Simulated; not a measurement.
# BaTiO3: interstitial O, part 3 of 4

What does interstitial O do to the electrons of BaTiO3 (Amm2 host)? The defect is relaxed in a supercell and its densities are compared with the perfect crystal's.

DFT PBE, scalar-relativistic, plane waves, PAW.

## (4) The neutral defect

input.yaml reads:

```yaml
crystal:
  lattice:
    - [7.971, 0.0, 0.0]
    - [0.0, 5.6738, 5.6903]
    - [0.0, -5.6738, 5.6903]
  atoms:
    - { symbol: Ba, position: [-0.0092918456, 0.0059152088, 0.0022116906] }
    - { symbol: Ba, position: [-0.0108382795, 0.0084991501, 0.5044183544], spin: 0.2 }
    - { symbol: Ba, position: [-0.0081732143, 0.5015160093, 0.0023123072] }
    - { symbol: Ba, position: [-0.0121355996, 0.4952886567, 0.5046317506], spin: 0.2 }
    - { symbol: Ba, position: [0.4969781158, 0.0057969381, 0.0049014012] }
    - { symbol: Ba, position: [0.4995180165, 0.0134013669, 0.5041079144] }
    - { symbol: Ba, position: [0.4972895499, 0.5013601241, 0.0044008029] }
    - { symbol: Ba, position: [0.5037217172, 0.4887357325, 0.505703836] }
    - { symbol: Ti, position: [0.2486313353, 0.2617013196, 0.2603556522] }
    - { symbol: Ti, position: [0.2493875266, 0.2613812755, 0.7635581245] }
    - { symbol: Ti, position: [0.228802984, 0.7622537305, 0.237267549] }
    - { symbol: Ti, position: [0.2534099068, 0.76341031, 0.7681327338] }
    - { symbol: Ti, position: [0.7512282454, 0.2580158637, 0.2578737264] }
    - { symbol: Ti, position: [0.749462425, 0.2575625074, 0.7623336751] }
    - { symbol: Ti, position: [0.7352752385, 0.7600718067, 0.2590277013] }
    - { symbol: Ti, position: [0.7521680983, 0.7595551604, 0.7608746995] }
    - { symbol: O, position: [-0.0102040925, 0.2465228378, 0.2469250929] }
    - { symbol: O, position: [-0.0118713597, 0.2457162767, 0.7489544218] }
    - { symbol: O, position: [-0.0060028745, 0.7450367965, 0.2409158217], spin: 0.2 }
    - { symbol: O, position: [-0.0146706215, 0.7469178183, 0.7563410639], spin: 0.2 }
    - { symbol: O, position: [0.4891840975, 0.2461134287, 0.2478062952] }
    - { symbol: O, position: [0.489628471, 0.2463311372, 0.7490108821] }
    - { symbol: O, position: [0.5086463584, 0.7480150781, 0.2212461954] }
    - { symbol: O, position: [0.4852532943, 0.7455228004, 0.7539605043] }
    - { symbol: O, position: [0.240104344, 0.2454135492, 0.4947257937] }
    - { symbol: O, position: [0.240930248, 0.2473108794, 0.9959870772] }
    - { symbol: O, position: [0.3411878576, 0.746491555, 0.4457170744], spin: 0.2 }
    - { symbol: O, position: [0.2407849041, 0.7445959063, 1.0014055424] }
    - { symbol: O, position: [0.7435936487, 0.2464961718, 0.493521324] }
    - { symbol: O, position: [0.7413465789, 0.2466328438, 0.9952803681] }
    - { symbol: O, position: [0.7402689195, 0.7464816643, 0.4931946095], spin: 0.2 }
    - { symbol: O, position: [0.7460878053, 0.7468806037, 0.9904901326] }
    - { symbol: O, position: [0.2398146336, 0.491930519, 0.2482275022] }
    - { symbol: O, position: [0.2419415941, 0.491153578, 0.7525303652] }
    - { symbol: O, position: [0.2377750368, 0.9929344593, 0.2448835538] }
    - { symbol: O, position: [0.2429814926, 0.9938177297, 0.7565009688] }
    - { symbol: O, position: [0.7447240588, 0.4906080287, 0.2473536182] }
    - { symbol: O, position: [0.7405628363, 0.4910140423, 0.74836543] }
    - { symbol: O, position: [0.7459705635, 0.9959309632, 0.2475508503] }
    - { symbol: O, position: [0.7394158685, 0.9952842678, 0.747540259] }
    - { symbol: O, position: [0.1819542377, 0.7477046161, 0.5322627307], spin: 0.2 }
magnetization:
  spin_polarized: true
basis:
  ecutwfc: 420
  fft_grid_basis: typed
kpoints:
  mp_grid: { grid: [2, 2, 2] }
hamiltonian:
  xc: pbe
  pseudopotentials: { kind: paw }
scf:
  occupations: { method: gaussian, width: 0.05 }
output:
  forces: true
  stress: false
  eigenvalues: true
  bader: true
  write_density: true
  volumetric_format: npy
  populations: true
```

Command:

```sh
$ dft run input.yaml --threads 4 --pin off --max-ram 10240MiB --backend cpu --events-out ev --progress --plain --runs-dir out
```

The program printed:

```text
Warning: RAYON_NUM_THREADS=4 ignored (pool sized by the plan → 4); use --threads N
Engine: dft, x86_64-unknown-linux-gnu
Pseudopotentials: kind: paw
Pseudopotential: Ba, paw, valence charge 10, recommended cutoff 420 eV (normal), Ba.paw
Pseudopotential: Ti, paw, valence charge 12, recommended cutoff 420 eV (normal), Ti.paw
Pseudopotential: O, paw, valence charge 6, recommended cutoff 420 eV (normal), O.paw
Functional definition: PBE
  parameter kappa = 0.804
  parameter beta = 0.06672455060314922
  exchange = pbe_x(kappa = kappa, mu = beta*pi^2/3)
  correlation = pbe_c(beta = beta)
Crystal: 41 atoms, lattice volume = 514.697 Å³
Basis set: ecut = 420 eV, 10019 PW (Γ), exchange–correlation on 108×108×108 points (8 copies of the dense FFT grid, shifted against one another)
Bands: 205, of which v1, the nominal top of the filled ones, is band 163 counted from 1 (162 counted from 0)
Symmetry: 1 space group operations
Space group: P1 (ITA 1), of the structure as read, at distance tolerance 8.0e-5 Å
Magnetic group: BNS 1.1 (UNI 1), of the structure as read, at distance tolerance 8.0e-5 Å
k-points: 8
Non-local potential: Ba, projectors of the file, l = 0: 3, l = 1: 2, l = 2: 2, l = 3: 2
Non-local potential: Ti, projectors of the file, l = 0: 3, l = 1: 2, l = 2: 3, l = 3: 1
Non-local potential: O, projectors of the file, l = 0: 2, l = 1: 2, l = 2: 1
PAW form: soft (Blöchl's): semilocal exchange-correlation on the pseudo side does not see the compensation charge
PAW one-centre angular grid: Ba, 194 points (default); XC on 64 Gauss nodes
PAW one-centre angular grid: Ti, 590 points (default); XC on 64 Gauss nodes
PAW one-centre angular grid: O, 110 points (default); XC on 64 Gauss nodes
Initial density: superposition of atomic densities (chi_scale 0.1, normalization cell, long waves kept (reshape's long-wave potential 0.17 eV rms))
Starting moments: Σ|m| = 1.4 μB on 7 of 41 sites
Initial wavefunctions: pseudopotential atomic-orbital guess
Functional: x = pbe(κ = 0.804, μ = 0.2195149727645171), c = pbe(β = 0.06672455060314922)
SCF iter   1: F=—  HF=-81843.526377 eV  |F-HF|=—  |Δ(HF+E_count)|=         —  Δρ=3.66e-2 (↑3.61e-2 ↓3.66e-2)  dr2=4.99e1  dr2_m=1.88e-1  M=0.678 μB ∫|m|=0.887 μB  β_m=0.30  ethr=3.10e-3  ⟨swp⟩=5.9  Hψ=13973  notcnv=0  defer=119
Mixer restart at iter 1: flushing history
preconditioner: auto → Resta (q_TF=auto, 2.528 Å⁻¹)  ε∞=5.9  [insulator: Δε(μ)=0.068 eV  Ē_g=11.568 eV  σ=0.050 eV  W_gap=0.55  n_scr=146 (ndim 8)  ℏωp=25.7 eV  f_vac=0.000  D(μ)=4.43/eV (n_scr^D=18)  ε∞_Penn≈5.9]
spin=Collinear: Resta preconditioning applied to the charge; magnetization (m = ρ↑ − ρ↓) channel mixes plain (no charge-response kernel on spin).
SCF iter   2: F=—  HF=-81835.289573 eV  |F-HF|=—  |Δ(HF+E_count)|=    8.24e0  Δρ=2.15e-2 (↑2.15e-2 ↓2.02e-2)  dr2=1.27e1  dr2_m=1.23e-1  M=0.000 μB ∫|m|=0.188 μB  β_m=0.42  ethr=3.10e-3  ⟨swp⟩=3.8  Hψ=5994  notcnv=0  defer=547
SCF iter   3: F=—  HF=-81837.139798 eV  |F-HF|=—  |Δ(HF+E_count)|=    1.85e0  Δρ=1.25e-2 (↑1.11e-2 ↓1.25e-2)  dr2=3.08e0  dr2_m=2.29e-2  M=0.000 μB ∫|m|=0.082 μB  β_m=0.55  ethr=3.10e-3  ⟨swp⟩=3.2  Hψ=5963  notcnv=0  defer=557
SCF iter   4: F=—  HF=-81839.623320 eV  |F-HF|=—  |Δ(HF+E_count)|=    2.48e0  Δρ=6.13e-3 (↑6.13e-3 ↓6.09e-3)  dr2=9.12e-1  dr2_m=1.11e-3  M=0.000 μB ∫|m|=0.028 μB  β_m=0.52  ethr=9.46e-4  ⟨swp⟩=4.3  Hψ=6041  notcnv=0  defer=549
SCF iter   5: F=—  HF=-81839.585931 eV  |F-HF|=—  |Δ(HF+E_count)|=   3.74e-2  Δρ=2.51e-3 (↑2.51e-3 ↓2.45e-3)  dr2=1.06e-1  dr2_m=4.59e-5  M=0.000 μB ∫|m|=0.010 μB  β_m=0.60  ethr=2.80e-4  ⟨swp⟩=3.1  Hψ=4651  notcnv=0  defer=549
SCF iter   6: F=—  HF=-81839.592009 eV  |F-HF|=—  |Δ(HF+E_count)|=   6.08e-3  Δρ=1.09e-3 (↑1.09e-3 ↓1.06e-3)  dr2=2.60e-2  dr2_m=1.16e-5  M=0.000 μB ∫|m|=0.004 μB  β_m=0.64  ethr=3.24e-5  ⟨swp⟩=2.0  Hψ=5670  notcnv=0  defer=549
SCF iter   7: F=—  HF=-81839.596310 eV  |F-HF|=—  |Δ(HF+E_count)|=   4.30e-3  Δρ=3.94e-4 (↑3.82e-4 ↓3.94e-4)  dr2=2.88e-3  dr2_m=9.20e-6  M=0.000 μB ∫|m|=0.001 μB  β_m=0.65  ethr=7.99e-6  ⟨swp⟩=2.0  Hψ=6060  notcnv=0  defer=551
SCF iter   8: F=—  HF=-81839.597878 eV  |F-HF|=—  |Δ(HF+E_count)|=   1.57e-3  Δρ=2.37e-4 (↑2.29e-4 ↓2.37e-4)  dr2=1.01e-3  dr2_m=3.80e-6  M=0.000 μB ∫|m|=0.001 μB  β_m=0.64  ethr=8.84e-7  ⟨swp⟩=2.9  Hψ=6160  notcnv=0  defer=543
SCF iter   9: F=—  HF=-81839.598063 eV  |F-HF|=—  |Δ(HF+E_count)|=   1.86e-4  Δρ=8.98e-5 (↑8.13e-5 ↓8.98e-5)  dr2=1.56e-4  dr2_m=1.24e-6  M=0.000 μB ∫|m|=0.000 μB  β_m=0.66  ethr=3.09e-7  ⟨swp⟩=2.0  Hψ=5130  notcnv=0  defer=541
SCF iter  10: F=—  HF=-81839.598108 eV  |F-HF|=—  |Δ(HF+E_count)|=   4.41e-5  Δρ=4.28e-5 (↑3.90e-5 ↓4.28e-5)  dr2=3.53e-5  dr2_m=3.26e-7  M=0.000 μB ∫|m|=0.000 μB  β_m=0.63  ethr=4.77e-8  ⟨swp⟩=2.2  Hψ=5842  notcnv=0  defer=538
SCF iter  11: F=—  HF=-81839.599285 eV  |F-HF|=—  |Δ(HF+E_count)|=   1.18e-3  Δρ=2.03e-5 (↑2.03e-5 ↓2.01e-5)  dr2=5.94e-6  dr2_m=5.60e-8  M=0.000 μB ∫|m|=0.000 μB  β_m=0.70  ethr=1.08e-8  ⟨swp⟩=2.2  Hψ=5908  notcnv=0  defer=538
SCF iter  12: F=—  HF=-81839.599287 eV  |F-HF|=—  |Δ(HF+E_count)|=   2.03e-6  Δρ=8.91e-6 (↑8.74e-6 ↓8.91e-6)  dr2=1.41e-6  dr2_m=6.90e-9  M=0.000 μB ∫|m|=0.000 μB  β_m=0.74  ethr=1.82e-9  ⟨swp⟩=2.0  Hψ=5487  notcnv=0  defer=538
SCF iter  13: F=—  HF=-81839.599288 eV  |F-HF|=—  |Δ(HF+E_count)|=   2.31e-7  Δρ=5.09e-6 (↑5.01e-6 ↓5.09e-6)  dr2=5.35e-7  dr2_m=3.61e-10  M=0.000 μB ∫|m|=0.000 μB  β_m=0.67  ethr=4.33e-10  ⟨swp⟩=2.0  Hψ=5667  notcnv=0  defer=538
SCF iter  14: F=-81839.599288 eV  HF=-81839.599288 eV  |F-HF|=5.04e-8  |Δ(HF+E_count)|=   1.18e-8  Δρ=2.09e-6 (↑2.04e-6 ↓2.09e-6)  dr2=9.44e-8  dr2_m=5.15e-11  M=0.000 μB ∫|m|=0.000 μB  ethr=3.07e-11  ⟨swp⟩=13.9  Hψ=21465  notcnv=0
SCF 1 converged in 14 iterations: F = -81839.599288 eV  dr2 = 9.44e-8
WARN: the starting moments were not kept: the SCF closed with an absolute magnetisation of 8.0e-6 μB, where they sum to 1.4 μB in size (7 sites). That is at most 0.1 of that sum. Measured as dr2_m measures the in/out step, that magnetisation stands 5.5e-12 eV from none, at or under the dr2_threshold of 1.0e-7 eV: it is no larger than a step whose dr2_m would equal this threshold. The system may hold no moment; this SCF shows only that its start led to no more than that. To try another start: raise the starting moments (crystal.atoms[].spin, magnetization.per_species, magnetization.initial_magnetization, or on a non-collinear deck that types none of these the spinor_matrix: blocks that start its atoms; where the total moment is fixed, keep their sum and leave initial_magnetization as it is; typed ones take the place of any that the run laid by itself, positive ones on a crystal's lanthanoids without a Hubbard term where scf.initial_density.shell_occupations: [] is typed) or, if the notice of its spin-set hold's release reads "site moments contracting" or "site moments show no strong build", lengthen the hold (scf.mixing.spin_hold: { on: { confirm: 4 } }). Each may lead to a state that holds a moment. A second SCF, from the converged charge density, with the starting moments and any scf.initial_density.shell_occupations laid on it anew, would have followed, and was not run: the deck does not ask for one (magnetization.retry_lost_moments is false, the default). To let it run, set magnetization.retry_lost_moments: true and run the deck again, where that key's refused combinations let it; where memory then withholds it, that run's warning says so.
SCF converged after 14 iterations
Magnetization: 0.0000 μB (163.0000 up, 163.0000 down)
Absolute magnetization: 0.0000 μB (∫|ρ↑−ρ↓|, with the PAW one-centre terms)
Spin contamination: 0.0000 ħ² per cell (⟨S²⟩ above its minimum at these occupations)
Per-site moments (μB) at R_I (Å): [(1.497367164653728e-8, 1.1392136613006896), (-2.165328895107332e-8, 1.0757230805832638), (1.803858340409836e-8, 1.1317466804577498), (-2.3140750285979173e-8, 1.0564752189090851), (-1.495462769625336e-10, 1.1145811072030982), (-1.1332562117603671e-8, 1.0450913536841173), (1.7176592811827656e-9, 1.0908246589563415), (-9.117728380259256e-9, 1.0267051434599002), (6.2237932083517484e-9, 0.7646324272085324), (1.2548391595941634e-8, 0.7627903008301589), (3.498197800780614e-7, 0.7656962042609409), (1.858746807040684e-7, 0.7653611288926577), (3.9108169923449314e-8, 0.7719569899826813), (2.3106043916817393e-8, 0.7733536942051461), (2.3281840899714676e-7, 0.7566899334357391), (2.3148343013203622e-7, 0.7624056671723682), (-1.3608263606755212e-8, 0.7861871445300667), (1.5014352539102445e-8, 0.7869822502938173), (-7.602164115347222e-7, 0.7742486855073258), (-7.462929331021526e-7, 0.7679360103711084), (-3.557447674409035e-8, 0.7937310009434321), (-2.8735592936688075e-8, 0.7929712214371694), (1.6931320655818767e-8, 0.7566899334357391), (-2.408965570496653e-8, 0.7660643963056574), (3.5902225761371964e-8, 0.7790891054047638), (-1.800955400829296e-8, 0.772208705899991), (-1.7440236506687513e-7, 0.5970263672961933), (-6.186085780819408e-8, 0.7766702886236948), (-4.5181218524467855e-8, 0.7823263646438071), (-4.0624226978982244e-8, 0.7733536942051461), (-7.373270570187183e-7, 0.777542331041963), (-1.9562045959216447e-8, 0.7624056671723682), (-4.902313285980251e-8, 0.7646324272085324), (-3.584449277582761e-8, 0.7627903008301589), (-1.1977852180542948e-7, 0.7656962042609409), (-9.372279298755537e-8, 0.7653611288926577), (-5.495507629855496e-8, 0.7719569899826813), (-3.107643406129483e-8, 0.7756241069714658), (-4.018654010368585e-8, 0.7834071346868525), (-3.874718165820005e-8, 0.7836152489848726), (-2.3750872079546762e-7, 0.5970263672961933)]
Free energy (F): -81839.599288 eV
Harris-Foulkes:  -81839.599288 eV  (|F-HF|=5.04e-8)
Internal energy: -81839.599288 eV  (E = F + TS)
E sigma→0 (E₀):  -81839.599288 eV
Fermi energy:    11.587053 eV
--- Per-component energies (eV) ---
  E_band       = -1072.273431
  E_kinetic    = 7964.436374
  E_local      = -17221.717638  (includes V_loc(G=0)·N_el)
  E_nonlocal   = 1682.469382
  E_hartree    = 6744.383984
  E_xc         = -4011.765980
  E_vxc        = -4471.713894  (∫ρ·V_xc dr)
  E_paw        = -54119.489864  (= ΣΔE_a)
  E_vpaw       = -2514.571388  (= ΣTr[D̂ρ^β])
  E_aug_tail   = 0.061160  (compensation charges beyond the density's cutoff)
  E_ewald      = -22877.976705
  E_smearing   = -0.000000  (= −TS)
  E_closure    = 0.000000  (closes the sum)
  Σ components = -81839.599288   (vs F -81839.599288, Δ=0.00e0)
--- Forces (eV/Å), atoms counted from 1 ---
  atom   1  Ba    -0.01970228    -0.02040593     0.02423983
  atom   2  Ba    -0.00407375     0.03610220    -0.00095337
  atom   3  Ba    -0.00907363    -0.02674937     0.02647376
  atom   4  Ba    -0.00239395     0.00759073    -0.03719891
  atom   5  Ba     0.02505347    -0.01027571     0.01355135
  atom   6  Ba     0.00354155     0.01496953    -0.00558746
  atom   7  Ba     0.00884199    -0.00393926     0.00455421
  atom   8  Ba    -0.00185444    -0.00012112    -0.01260855
  atom   9  Ti    -0.02562275    -0.01379963     0.01961552
  atom  10  Ti     0.01068380     0.01015784    -0.00753713
  atom  11  Ti     0.00508107    -0.03457687     0.02522605
  atom  12  Ti    -0.01832413     0.02069016    -0.03203719
  atom  13  Ti     0.02635508    -0.02410200     0.01547138
  atom  14  Ti    -0.01375894     0.00320471    -0.00406658
  atom  15  Ti    -0.00025605     0.02775278    -0.00519877
  atom  16  Ti    -0.02337009    -0.00612900     0.02379525
  atom  17  O     -0.00185597     0.00736801    -0.00976375
  atom  18  O      0.01292332    -0.00500061     0.00609366
  atom  19  O      0.02502327    -0.00021479     0.00289316
  atom  20  O      0.00322064    -0.00707688     0.00237719
  atom  21  O     -0.00052740     0.00192052    -0.00302357
  atom  22  O     -0.01537789    -0.00184986    -0.00225035
  atom  23  O      0.00276929     0.02128675    -0.02392534
  atom  24  O     -0.01391601     0.00058606     0.00088987
  atom  25  O      0.00781175    -0.01030881     0.01233686
  atom  26  O     -0.00265383     0.01533534    -0.02029649
  atom  27  O     -0.03506335     0.00303543    -0.00216221
  atom  28  O      0.00541267     0.00686555    -0.01032159
  atom  29  O     -0.00668327    -0.00907619     0.00878890
  atom  30  O      0.00298657     0.01008451    -0.01149062
  atom  31  O      0.00712958    -0.02244585     0.01512283
  atom  32  O      0.00213993     0.01577700    -0.01965792
  atom  33  O      0.00135693     0.01348276     0.00328118
  atom  34  O     -0.00078999    -0.00682089     0.00316148
  atom  35  O     -0.00213591    -0.00165833    -0.01066669
  atom  36  O      0.00246222    -0.00064558     0.00479438
  atom  37  O      0.00000645     0.00703065    -0.00006205
  atom  38  O      0.00690832     0.00519881     0.00609332
  atom  39  O      0.00063583    -0.00276578    -0.00826335
  atom  40  O      0.00279256    -0.00987921    -0.00518443
  atom  41  O      0.03427623    -0.01066648     0.01337924
  max |Σ_I F_I| component: 1.17e-4 eV/Å
--- Band table (eV; the first three rows and the last of 16) ---
[... 4 lines left out ...]
--- Löwdin populations: 41 sites ---
  site symbol       q [e]    m [muB]
     0     Ba      8.2211     0.0000
     1     Ba      8.2241     0.0000
     2     Ba      8.2221     0.0000
     3     Ba      8.2240     0.0000
     4     Ba      8.2217     0.0000
     5     Ba      8.2224     0.0000
     6     Ba      8.2227     0.0000
     7     Ba      8.2218     0.0000
     8     Ti     10.8095     0.0000
     9     Ti     10.8139     0.0000
    10     Ti     10.8107     0.0000
    11     Ti     10.8063     0.0000
    12     Ti     10.8187     0.0000
    13     Ti     10.8203     0.0000
    14     Ti     10.8165     0.0000
    15     Ti     10.8168     0.0000
    16      O      6.8694    -0.0000
    17      O      6.8809     0.0000
    18      O      6.8543    -0.0000
    19      O      6.8447    -0.0000
    20      O      6.8949    -0.0000
    21      O      6.8893    -0.0000
    22      O      6.8274     0.0000
    23      O      6.8405    -0.0000
    24      O      6.8844     0.0000
    25      O      6.8584    -0.0000
    26      O      6.4560     0.0000
    27      O      6.7925    -0.0000
    28      O      6.9054    -0.0000
    29      O      6.8660    -0.0000
    30      O      6.8798    -0.0000
    31      O      6.8480    -0.0000
    32      O      6.8514    -0.0000
    33      O      6.8517    -0.0000
    34      O      6.8556    -0.0000
    35      O      6.8541    -0.0000
    36      O      6.8727    -0.0000
    37      O      6.8800    -0.0000
    38      O      6.8853    -0.0000
    39      O      6.8850    -0.0000
    40      O      6.5086    -0.0000
  spilling = 0.008807 (of n_electrons = 326.000000)
--- Bader charges: 41 sites ---
  site symbol  charge [e]  shift [e]    m [muB]
     0     Ba      1.5280     0.0000     0.0000
     1     Ba      1.5363     0.0000     0.0000
     2     Ba      1.5318     0.0000     0.0000
     3     Ba      1.5368     0.0000     0.0000
     4     Ba      1.5303     0.0000     0.0000
     5     Ba      1.5374     0.0000     0.0000
     6     Ba      1.5333     0.0000     0.0000
     7     Ba      1.5360     0.0000     0.0000
     8     Ti      2.1992     0.0041     0.0000
     9     Ti      2.1945     0.0043     0.0000
    10     Ti      2.1861     0.0051     0.0000
    11     Ti      2.1937     0.0050     0.0000
    12     Ti      2.1961     0.0039     0.0000
    13     Ti      2.1930     0.0040     0.0000
    14     Ti      2.1927     0.0046     0.0000
    15     Ti      2.1926     0.0046     0.0000
    16      O     -1.2454     0.0012     0.0000
    17      O     -1.2522     0.0011     0.0000
    18      O     -1.2395     0.0015     0.0000
    19      O     -1.2141     0.0016     0.0000
    20      O     -1.2610     0.0010     0.0000
    21      O     -1.2569     0.0011     0.0000
    22      O     -1.1774     0.0020     0.0000
    23      O     -1.2244     0.0017     0.0000
    24      O     -1.2515     0.0013     0.0000
    25      O     -1.2362     0.0015     0.0000
    26      O     -0.6370     0.0009     0.0000
    27      O     -1.2225     0.0022     0.0000
    28      O     -1.2599     0.0012     0.0000
    29      O     -1.2427     0.0014     0.0000
    30      O     -1.2527     0.0013     0.0000
    31      O     -1.2234     0.0018     0.0000
    32      O     -1.2276     0.0017     0.0000
    33      O     -1.2284     0.0018     0.0000
    34      O     -1.2315     0.0016     0.0000
    35      O     -1.2343     0.0017     0.0000
    36      O     -1.2422     0.0014     0.0000
    37      O     -1.2466     0.0013     0.0000
    38      O     -1.2564     0.0012     0.0000
    39      O     -1.2554     0.0012     0.0000
    40      O     -0.6985     0.0007     0.0000
  estimated error of the sums over rays = 6.3e-4 e
```

It took 3 min on 4 threads of Intel Xeon Platinum 8259CL at 2.50GHz (Skylake/Cascade Lake), shared host; peak memory 3.1 GiB.

Density of the defect cell less that of the perfect one in a lattice plane of the grid's cell (edges 7.97 and 8.04 Å, at 0.745 of the third edge), which holds Ti and O.

Ten even steps from ' ' (-5.03 e/Å³) to '@' (6.07 e/Å³):
```
==============--==================++++==========
================================================
============++++================================
++==========++++++==++++++============++====++**
==----====----======++++==----==============++++
----======--::--========----======----==========
================================================
======++****====================================
====++**@@##----======================--========
====++**%%--  ..****++==========++++==--========
==========::..++@@@@**============++============
==============**%%##++==========================
============--==++==============================
==========--....--====--::--====++++==----======
========**++--..--==------======++++==::--======
========**##++==========****++==++++----======++
==========++++========++++++====================
================================================
==========++++==================================
========++++==--================================
```
Columns run along the first of these edges and rows up along the second, over one cell in 24 and 20 even steps from the bottom left corner. Atoms in the plane (fractional): Ti at (0.23, 0.24), Ti at (0.25, 0.77), Ti at (0.74, 0.26), Ti at (0.75, 0.76), O at (0.99, 0.24), O at (0.99, 0.76), O at (0.51, 0.22), O at (0.49, 0.75), O at (0.34, 0.45), O at (0.24, 0.00), O at (0.74, 0.49), O at (0.75, 0.99), O at (0.18, 0.53).

(Continued in part 4 of 4.)
